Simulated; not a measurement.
Program: an electronic-structure code.

input.yaml

```yaml
accuracy: low
crystal:
  lattice:
    - [-9.54822, 0.0, 0.0]
    - [0.0, -5.513266, 0.0]
    - [0.0, 0.0, 5.048995]
  atoms:
    - { symbol: Li, position: [0.02130513, 0.63816142, 0.45350818] }
    - { symbol: Li, position: [0.01626415, 0.33148515, 0.9854993] }
    - { symbol: Ge, position: [0.83219867, 0.16017779, 0.50172957] }
    - { symbol: Ge, position: [0.16146313, 0.16447537, 0.50836652] }
    - { symbol: Ge, position: [0.1761013, 0.83589625, 0.98624754] }
    - { symbol: Ge, position: [0.82277658, 0.83816179, 1.00487245] }
    - { symbol: "N", position: [0.31986609, 0.6752449, 0.10867677] }
    - { symbol: "N", position: [0.69301775, 0.64138753, 0.12594124] }
    - { symbol: "N", position: [0.67532565, 0.34354246, 0.60089813] }
    - { symbol: "N", position: [0.31819433, 0.34848699, 0.61202161] }
    - { symbol: "N", position: [-0.00166293, 0.74274728, 0.07843321] }
    - { symbol: "N", position: [0.00278545, 0.291454, 0.60986227] }
    - { symbol: Li, position: [0.52169589, 0.15087858, 0.48279663] }
    - { symbol: Ge, position: [0.33669837, 0.6531219, 0.46806232] }
    - { symbol: Ge, position: [0.66214323, 0.65869698, 0.49285405] }
    - { symbol: Ge, position: [0.65493539, 0.32329856, 0.97432429] }
    - { symbol: Ge, position: [0.34414046, 0.34733334, 0.98631789] }
    - { symbol: "N", position: [0.81610835, 0.18303503, 0.13346741] }
    - { symbol: "N", position: [0.19227275, 0.17941968, 0.16240611] }
    - { symbol: "N", position: [0.19654138, 0.85917978, 0.62383184] }
    - { symbol: "N", position: [0.80359373, 0.87651104, 0.65581099] }
    - { symbol: "N", position: [0.50028045, 0.21128647, 0.13337511] }
    - { symbol: "N", position: [0.50379559, 0.76425876, 0.61959204] }
total_charge: -1
basis:
  ecutwfc: 420.0
kpoints:
  mp_grid: { grid: [1, 2, 2] }
hamiltonian:
  xc: lda
scf:
  occupations: { method: fermi_dirac, width: 0.05 }
  lower_state_search: "off"
  max_iter: 56
md:
  timestep: -0.5
  n_steps: 25
  ensemble: nvt_langevin
  temperature: 1920.0
  initial_velocities: maxwell_boltzmann
  seed: 219141
  friction: 0.005
```

Run as:

```bash
$ dft run input.yaml --threads 1 --pin off --max-ram 3072MiB --backend cpu --events-out ev --progress --plain --runs-dir out
```

Task: Does this input run?

Result: The program refused the input.

```
Error: invalid value for `md.timestep`: must be finite and > 0; got -0.5 fs
```

Time and hardware: the LDA dynamics run behind this (23 atoms in its input) lasted 0.02 s of wall time on one thread of Intel Xeon 6975P-C (Granite Rapids). The host was shared, and the program was a development build.
